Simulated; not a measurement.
# ClFGeH₄Sn: reading failed and doubtful runs

4 inputs were typed for ClFGeH₄Sn. Each is run as it stands; the log then has to tell whether the result can be used.

Computed with an electronic-structure code, Gaussian basis. Level: the settings change from run to run.

### Step 1. The geometry

The structure was relaxed beforehand with PBE0-D4 in a triple-zeta def2 set. Sn takes a core potential in def2 sets; no spin-orbit term is included.

SMILES `[F][SnH]([Cl])[GeH3]`, 8 atoms, charge 0, spin multiplicity 1.

Atoms are counted from 1 here; the program's logs count them from 0.

Bond lengths: F1–Sn2 1.922 Å, Sn2–Cl3 2.326 Å, Sn2–Ge4 2.596 Å, Sn2–H5 1.704 Å, Ge4–H6 1.533 Å, Ge4–H7 1.533 Å, Ge4–H8 1.530 Å. Angles: F1–Sn2–Cl3 103.9°, F1–Sn2–Ge4 106.4°, F1–Sn2–H5 104.4°, Cl3–Sn2–Ge4 108.8°, Cl3–Sn2–H5 106.8°, Ge4–Sn2–H5 124.6°, Sn2–Ge4–H6 108.8°, Sn2–Ge4–H7 108.2°, Sn2–Ge4–H8 107.5°, H6–Ge4–H7 110.3°, H6–Ge4–H8 111.0°, H7–Ge4–H8 110.9°.

### Step 2. Try 1

File in.yaml:

```yaml
crystal:
  periodic: [false, false, false]
  atoms:
    - {symbol: F, position_ang: [1.277072, 0.123350, 2.140171]}
    - {symbol: Sn, position_ang: [1.173728, 0.094960, 0.221390]}
    - {symbol: Cl, position_ang: [2.110495, -1.913199, -0.374357]}
    - {symbol: Ge, position_ang: [-1.306064, 0.047255, -0.352892]}
    - {symbol: H, position_ang: [2.259810, 1.311526, -0.240042]}
    - {symbol: H, position_ang: [-1.969007, 1.379198, 0.117987]}
    - {symbol: H, position_ang: [-1.503447, 0.005940, -1.929862]}
    - {symbol: H, position_ang: [-1.961623, -1.191678, 0.272169]}
basis:
  gaussian: {orbitals: def2-mTZVP, fitting: {mean_field: cc-pVTZ-jkfit}}
hamiltonian: {xc: {name: r2SCANh}, dispersion: d3bjatm}
accuracy: high
scf: {lower_state_search: off}
```

The run is started by

```
$ dft run in.yaml --threads 4 --pin off --events-out ev --progress --plain --max-ram 10444MiB
```

The log of the run:

```text
Functional definition: r2SCANh
  name "r2SCANh"
  cite "Bursch, Neugebauer, Ehlert & Grimme, J. Chem. Phys. 156, 134105 (2022) doi:10.1063/5.0086040"
  cite "Furness, Kaplan, Ning, Perdew & Sun, J. Phys. Chem. Lett. 11, 8208 (2020) doi:10.1021/acs.jpclett.0c02405"
  cite "Furness, Kaplan, Ning, Perdew & Sun, J. Phys. Chem. Lett. 11, 9248 (2020) doi:10.1021/acs.jpclett.0c03077"
  parent r2scan
  parameter a = 0.1
  parameter k0 = 0.174
  parameter k1 = 0.065
  parameter a1 = 4.9479
  exchange = (1 - a)*r2scan_x(k0 = k0, k1 = k1, a1 = a1) + a*exact_x
  correlation = r2scan_c
these checks for a lower state are left out or cut short: stability, starts, cluster_reference, orbital_swaps, neighbouring_geometries, increment
Error: <dir> the basis set cc-pVTZ-JKFIT has no functions for Sn
```

Wall time 0.3 s (4 threads of Arm Neoverse V1, shared host).

Diagnosis: Refused before any calculation. The fitting set named has no entry for an element of this molecule. Cure: leave the fitting key out, or name a set that covers all elements and suits the basis. Its coordinates are also moved off the relaxed structure.

### Step 3. Try 2

File in.yaml:

```yaml
crystal:
  periodic: [false, false, false]
  atoms:
    - {symbol: F, position_ang: [1.269566, 0.115031, 2.160122]}
    - {symbol: Sn, position_ang: [1.179039, 0.120398, 0.240203]}
    - {symbol: Cl, position_ang: [2.133998, -1.910202, -0.371576]}
    - {symbol: Ge, position_ang: [-1.342562, 0.077780, -0.376354]}
    - {symbol: H, position_ang: [2.270715, 1.340198, -0.231922]}
    - {symbol: H, position_ang: [-1.998140, 1.367153, 0.131289]}
    - {symbol: H, position_ang: [-1.461701, -0.015477, -1.901871]}
    - {symbol: H, position_ang: [-1.958715, -1.152080, 0.294310]}
basis:
  gaussian: {orbitals: def2-mTZVPP, final_grid: {core_spheres: 1, valence_spheres: 1, degree: 1}}
total_charge: 1
magnetization: {spin_polarized: true, initial_magnetization: 1}
hamiltonian: {xc: {name: wB97M-V}}
```

Same command.

The log of the run:

```text
Functional definition: wB97M-V
  name "wB97M-V"
  cite "Mardirossian & Head-Gordon, J. Chem. Phys. 144, 214110 (2016) doi:10.1063/1.4952647"
  cite "Becke, J. Chem. Phys. 107, 8554 (1997) doi:10.1063/1.475007"
  cite "Vydrov & Van Voorhis, J. Chem. Phys. 133, 244103 (2010) doi:10.1063/1.3521275"
  # Of w^i u^j: cxij and so on, Table III.
  parameter omega = 0.3/bohr
  parameter cx = 0.15
  parameter cx01 = 1.007
  parameter cx10 = 0.259
  parameter css00 = 0.443
  parameter css04 = -1.437
  parameter css10 = -4.535
  parameter css20 = -3.390
  parameter css43 = 4.278
  parameter cos00 = 1.000
  parameter cos10 = 1.358
  parameter cos20 = 2.924
  parameter cos21 = -8.812
  parameter cos60 = -1.390
  parameter cos61 = 9.142
  parameter b = 6.0
  parameter c = 0.01
  gx(w, u) = 1 - cx + cx01*u + cx10*w
  gss(w, u) = css00 + css04*u^4 + css10*w + css20*w^2 + css43*w^4*u^3
  gos(w, u) = cos00 + cos10*w + (cos20 + cos21*u)*w^2 + (cos60 + cos61*u)*w^6
  exchange = spin_sum(e_x_unif_sr(omega)*gx(b97_w, b97_u_x)) + cx*exact_x_sr(omega) + exact_x_lr(omega)
  correlation = spin_sum(e_c_pw_mod_same_spin*gss(b97_w, b97_u_same))
      + integral(e_c_pw_mod_opposite_spin*gos(b97_w_opposite, b97_u_opposite)) + vv10(b, c)
1416 factors; integrals over basis functions are off by at most 1.6e-3 eV
341 factors; integrals over basis functions are off by at most 7.5e-6 eV
mean field evaluation 1: about -77632.9782 eV, gradient 4.9e1 eV
mean field evaluation 2: about -77604.0759 eV, gradient 1.0e2 eV
mean field evaluation 4: about -77641.2385 eV, gradient 5.5e0 eV
mean field evaluation 8: about -77649.3870 eV, gradient 2.1e2 eV
mean field evaluation 16: about -77710.3963 eV, gradient 2.5e0 eV
mean field evaluation 32: about -77703.2995 eV, gradient 4.0e1 eV
mean field evaluation 64: about -77710.5716 eV, gradient 1.4e0 eV
Error: SIGTERM received: run cancelled behind 64 evaluations of the mean field
```

Wall time 91 s (4 threads of Arm Neoverse V1, shared host).

**Diagnosis.** The run was stopped at its time limit, after 64 evaluations of the mean field. What it printed up to there is unfinished. Look at the input: basis.gaussian.final_grid.core_spheres is 1; basis.gaussian.final_grid.valence_spheres is 1; basis.gaussian.final_grid.degree is 1. The integration grid is far too coarse, so the exchange-correlation terms carry numerical noise. Remedy: use a finer grid. The input also asks for charge 1 and multiplicity 2, not those of the species named; set them back first.

### Step 4. Try 3

File in.yaml:

```yaml
crystal:
  periodic: [false, false, false]
  atoms:
    - {symbol: F, position_ang: [1.269566, 0.115031, 2.160122]}
    - {symbol: Sn, position_ang: [1.179039, 0.120398, 0.240203]}
    - {symbol: Cl, position_ang: [2.133998, -1.910202, -0.371576]}
    - {symbol: Ge, position_ang: [-1.342562, 0.077780, -0.376354]}
    - {symbol: H, position_ang: [2.270715, 1.340198, -0.231922]}
    - {symbol: H, position_ang: [-1.998140, 1.367153, 0.131289]}
    - {symbol: H, position_ang: [-1.461701, -0.015477, -1.901871]}
    - {symbol: H, position_ang: [-1.958715, -1.152080, 0.294310]}
basis:
  gaussian: {orbitals: def2-mTZVPP, final_grid: {core_spheres: 1, valence_spheres: 1, degree: 3}}
hamiltonian: {xc: {name: PBE}}
accuracy: high
output: {forces: true}
```

Launched as before.

The log of the run:

```text
Functional definition: PBE
  name "PBE"
  cite "Perdew, Burke & Ernzerhof, Phys. Rev. Lett. 77, 3865 (1996) doi:10.1103/PhysRevLett.77.3865"
  parent pbe
  parameter kappa = 0.804
  parameter beta = 0.06672455060314922
  exchange = pbe_x(kappa = kappa, mu = beta*pi^2/3)
  correlation = pbe_c(beta = beta)
2855 factors; integrals over basis functions are off by at most 9.9e-9 eV
mean field evaluation 1: about -77637.7221 eV, gradient 5.0e1 eV
mean field evaluation 2: about -77600.1986 eV, gradient 1.6e2 eV
mean field evaluation 4: about -77641.1693 eV, gradient 1.0e1 eV
mean field evaluation 8: about -77614.5035 eV, gradient 2.8e2 eV
mean field evaluation 16: about -77733.5913 eV, gradient 2.5e1 eV
mean field evaluation 32: about -77800.0436 eV, gradient 9.2e-2 eV
mean field evaluation 64: about -77798.5426 eV, gradient 3.2e1 eV
mean field evaluation 96: about -77800.1312 eV, gradient 9.2e-1 eV
mean field evaluation 128: about -77793.5182 eV, gradient 3.3e1 eV
mean field evaluation 160: about -77797.5193 eV, gradient 3.5e1 eV
mean field evaluation 192: about -77748.2405 eV, gradient 1.7e2 eV
mean field evaluation 224: about -77800.1355 eV, gradient 4.5e0 eV
mean field evaluation 256: about -77793.1607 eV, gradient 3.4e1 eV
mean field evaluation 288: about -77799.0309 eV, gradient 3.3e0 eV
mean field -77800.29913238 eV, -2859.1082581780 hartree, gradient 3.2e-8 eV, S^2 0.000000; 20 other end points of the search recorded, 0 dependent functions left out
the calculation of the forces begins
reference -77800.29914186 eV, -2859.1082585264 hartree; 42, 42 occupied and 101, 101 virtual orbitals, 2855 factors
Total energy: -77800.29914186 eV, -2859.1082585264 hartree
Atom 0 at     1.269566     0.115031     2.160122 Å, force   -14.868041    -0.158214   -35.851958 eV/Å
Atom 1 at     1.179039     0.120398     0.240203 Å, force    22.669659   -11.835144    28.928875 eV/Å
Atom 2 at     2.133998    -1.910202    -0.371576 Å, force   -13.335196    10.906041     1.100356 eV/Å
Atom 3 at    -1.342562     0.077780    -0.376354 Å, force    -7.656548    -7.451374     2.526848 eV/Å
Atom 4 at     2.270715     1.340198    -0.231922 Å, force     2.632340     5.221963    -2.247987 eV/Å
Atom 5 at    -1.998140     1.367153     0.131289 Å, force     1.282775    -6.888417     0.036300 eV/Å
Atom 6 at    -1.461701    -0.015477    -1.901871 Å, force     3.975846     0.515911     6.314487 eV/Å
Atom 7 at    -1.958715    -1.152080     0.294310 Å, force     5.299165     9.689234    -0.806920 eV/Å
Dipole moment:    -2.479611     1.220265    -2.824060 e Å
```

It took 41 s on 4 threads of Arm Neoverse V1, shared host; peak memory 0.5 GiB.

Diagnosis: The run converged, but a converged run isn't a right one. The integration grid is far too coarse. Its energy carries the error of the grid. To mend it, drop final_grid and take the default grid.

### Step 5. Try 4

File in.yaml:

```yaml
crystal:
  periodic: [false, false, false]
  atoms:
    - {symbol: F, position_ang: [1.279882, 0.062863, 2.189468]}
    - {symbol: Sn, position_ang: [1.184337, 0.126870, 0.246289]}
    - {symbol: Cl, position_ang: [2.091767, -1.924875, -0.427356]}
    - {symbol: Ge, position_ang: [-1.392780, 0.022193, -0.354872]}
    - {symbol: H, position_ang: [2.277664, 1.313187, -0.220329]}
    - {symbol: H, position_ang: [-1.950412, 1.338448, 0.115452]}
    - {symbol: H, position_ang: [-1.424361, -0.044262, -1.898910]}
    - {symbol: H, position_ang: [-1.953008, -1.152462, 0.216997]}
basis:
  gaussian: {orbitals: def2-mTZVPP}
hamiltonian: {xc: {name: B2PLYP}, dispersion: d2}
accuracy: high
output: {forces: true}
```

The command is unchanged.

The log of the run:

```text
Error: YAML parse error: error: line 14 column 47: hamiltonian.dispersion: `d2` is not `none`, `rvv10`, `d3bj`, `d3bjatm`, `d4` or a map `{method: …, s8: …, a1: …, a2_bohr: …}` (numbers without units, a2 in bohr) or `{method: …, functional: …}`
  --> <input>:14:47
   |
12 | basis:
13 |   gaussian: {orbitals: def2-mTZVPP}
14 | hamiltonian: {xc: {name: B2PLYP}, dispersion: d2}
   |                                               ^ hamiltonian.dispersion: `d2` is not `none`, `rvv10`, `d3bj`, `d3bjatm`, `d4` or a map `{method: …, s8: …, a1: …, a2_bohr: …}` (numbers without units, a2 in bohr) or `{method: …, functional: …}`
15 | accuracy: high
16 | output: {forces: true}
   |
```

It took 0.05 s on 4 threads of Arm Neoverse V1, shared host.

What is wrong: The program refused the input. d2 isn't among the dispersion terms that the program offers. Its coordinates are also moved off the relaxed structure. Cure: name d3bj, d3bjatm, d4 or rvv10, or leave the key out.

### Step 6. How the tries ended

```csv
try,level,ended,cause,time
1,r2SCANh/def2-mTZVP,refused,the fitting set named has no entry for an element of this molecule,0.3 s
2,wB97M-V/def2-mTZVPP,timeout,the time limit,91 s
3,PBE/def2-mTZVPP,converged,the integration grid is far too coarse,41 s
4,B2PLYP/def2-mTZVPP,refused,d2 isn't among the dispersion terms that the program offers,0.05 s
```

In words: 2 refused, 1 timeout, 1 converged. A refusal costs next to no computing time. The dangerous case is the input that converges on a wrong geometry, charge, spin, basis or grid: often only a look at the input shows it.
